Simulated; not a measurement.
Molecular dynamics of ZrO2

Input file:

```yaml
crystal:
  lattice:
    - [5.33274, 0.0, 0.0]
    - [0.0, 5.33274, 0.0]
    - [0.0, 0.0, 5.33274]
  atoms:
    - { symbol: Zr, position: [-0.02686189, 0.11920216, 0.11523268] }
    - { symbol: O, position: [0.34949583, 0.22344668, 0.11798657] }
    - { symbol: O, position: [0.73341364, 0.83877291, 0.79637885] }
    - { symbol: Zr, position: [0.48814204, 0.58956315, 0.07331214] }
    - { symbol: O, position: [0.75991089, 0.83495182, 0.26840424] }
    - { symbol: O, position: [0.290517, 0.30175666, 0.65337951] }
    - { symbol: Zr, position: [0.48710765, -0.00207118, 0.55830011] }
    - { symbol: O, position: [0.79574444, 0.36860757, 0.85950955] }
    - { symbol: O, position: [0.24774736, 0.7284105, 0.37161411] }
    - { symbol: Zr, position: [0.00546764, 0.6050017, 0.6120052] }
    - { symbol: O, position: [0.20274381, 0.82010813, 0.80266173] }
    - { symbol: O, position: [0.76789955, 0.28935659, 0.35058105] }
basis:
  ecutwfc: 420.0
kpoints:
  mp_grid: { grid: [2, 2, 2] }
hamiltonian:
  xc: pbesol
  pseudopotentials: { kind: paw, paw: { folder: soft_1 } }
scf:
  occupations: { method: fermi_dirac, width: 0.3 }
  lower_state_search: "off"
md:
  timestep: 1.5
  n_steps: 300
  ensemble: npt_langevin
  temperature: 2450.0
  initial_velocities: maxwell_boltzmann
  seed: 508748
  friction: 0.05
  pressure: 5.0
  fix_cell: [shape]
```

Command:

```bash
$ dft run input.yaml --threads 1 --pin off --max-ram 3072MiB --backend cpu --events-out ev --progress --plain --runs-dir out
```

It goes on from the last frame of an earlier run, with new velocities.

Output, in part (step lines):

```
md step     0: t =     0.00 fs  T =  2245.8 K  F+E_penalty+E_count = -21018.20016678 eV  E_kin = 3.483557 eV  conserved = -21011.04407216 eV  P_inst = -6.2976 GPa  V = 151.6531 Å³  selection 1  (9 SCF iters)
md step     1: t =     1.50 fs  T =  1854.2 K  F+E_penalty+E_count = -21018.44746061 eV  E_kin = 2.876108 eV  conserved = -21011.04621955 eV  P_inst = -7.5943 GPa  V = 151.5979 Å³  selection 1  (9 SCF iters)
md step     2: t =     3.00 fs  T =  1825.2 K  F+E_penalty+E_count = -21018.72580112 eV  E_kin = 2.831124 eV  conserved = -21011.04656106 eV  P_inst = -8.2409 GPa  V = 151.4913 Å³  selection 1  (9 SCF iters)
md step     3: t =     4.50 fs  T =  1667.3 K  F+E_penalty+E_count = -21018.96778054 eV  E_kin = 2.586227 eV  conserved = -21011.04664392 eV  P_inst = -8.7075 GPa  V = 151.3831 Å³  selection 1  (9 SCF iters)
md step     4: t =     6.00 fs  T =  1803.9 K  F+E_penalty+E_count = -21019.16748663 eV  E_kin = 2.798051 eV  conserved = -21011.04878553 eV  P_inst = -8.6360 GPa  V = 151.2534 Å³  selection 1  (9 SCF iters)
md step     5: t =     7.50 fs  T =  1803.5 K  F+E_penalty+E_count = -21019.30852971 eV  E_kin = 2.797510 eV  conserved = -21011.04726005 eV  P_inst = -8.2754 GPa  V = 151.0908 Å³  selection 1  (7 SCF iters)
md step     6: t =     9.00 fs  T =  1841.7 K  F+E_penalty+E_count = -21019.33738337 eV  E_kin = 2.856658 eV  conserved = -21011.04735224 eV  P_inst = -7.5230 GPa  V = 150.9951 Å³  selection 1  (7 SCF iters)
md step     7: t =    10.50 fs  T =  1709.1 K  F+E_penalty+E_count = -21019.29830894 eV  E_kin = 2.650972 eV  conserved = -21011.04542133 eV  P_inst = -7.1392 GPa  V = 150.9876 Å³  selection 1  (8 SCF iters)
[... lines left out ...]
```

The steps, from the saved trajectory:

```csv
time (fs),T (K),potential energy less start (eV),conserved less start (meV/atom),P (GPa),volume (Å³)
0,2246,0.000,0.00,-6.3,151.7
15,2540,-0.980,-0.17,-5.3,151.2
30,1810,-0.367,0.00,-0.4,150.1
45,2648,0.405,-0.52,4.7,148.0
60,2869,-0.623,-0.04,-3.9,150.3
75,1972,-1.010,-0.12,-4.8,149.4
90,1874,-1.306,0.12,-7.4,148.6
105,2821,-0.711,-0.37,-3.8,148.7
120,2691,-0.519,-0.03,-3.8,149.5
135,1629,-0.583,0.33,4.6,145.7
150,1874,-0.687,0.28,9.6,142.6
165,2397,-1.627,-0.28,2.0,141.3
180,2439,-1.743,-0.48,-3.0,143.0
195,2660,-0.296,-0.29,3.3,143.6
210,2411,0.501,-0.30,16.0,140.3
225,2988,-0.711,-0.50,7.8,142.7
240,2044,0.684,0.19,13.6,143.7
255,3216,-0.869,-0.75,5.2,144.3
270,3832,-0.392,-0.28,8.0,142.8
285,2655,2.096,-0.06,10.1,141.0
300,3304,2.264,-0.34,9.2,140.3
315,3267,1.262,-0.31,12.5,140.8
330,2747,-0.542,-0.17,6.0,143.2
345,2498,-0.859,0.11,1.5,144.5
360,2181,-2.008,-0.02,-3.1,142.9
375,2083,-2.491,0.15,-1.1,141.7
390,1493,-2.666,0.33,-2.8,141.8
405,2207,-2.513,0.31,0.5,140.2
420,2974,-2.163,-0.04,2.9,138.7
435,2293,-0.680,-0.25,9.7,135.9
450,3255,-1.006,-0.47,12.4,134.0
```

The run went to its last step. The conserved energy stayed within 1.7 meV per atom of its start (net change -0.47 meV per atom), so the integration is sound. A run of 0.45 ps of so small a system gives no equilibrium averages. Limits of this set-up: coarse k mesh, PAW files made for another functional. The cell's volume went from 152 to 134 Å³.

Mean squared displacements from the first frame to the last, about the centre of mass, the cell's change included: Zr 0.11 Å², O 0.78 Å².

Last frame:

```xyz
12
Lattice="5.1169 0.0000 0.0000 0.0000 5.1169 0.0000 0.0000 0.0000 5.1169" Properties=species:S:1:pos:R:3
Zr -0.531 0.436 0.489
O 0.510 1.966 -0.091
O 3.110 4.177 4.919
Zr 2.147 2.820 0.711
O 3.611 4.062 1.989
O 1.559 2.300 2.777
Zr 2.086 0.228 3.108
O 3.403 1.841 4.414
O 1.351 4.702 1.331
Zr -0.346 2.865 3.099
O 0.423 4.679 4.030
O 3.784 1.577 2.052
```

The run took 19 min on 1 thread of Arm Neoverse V2, with other jobs on the host, peak memory 0.54 GiB.
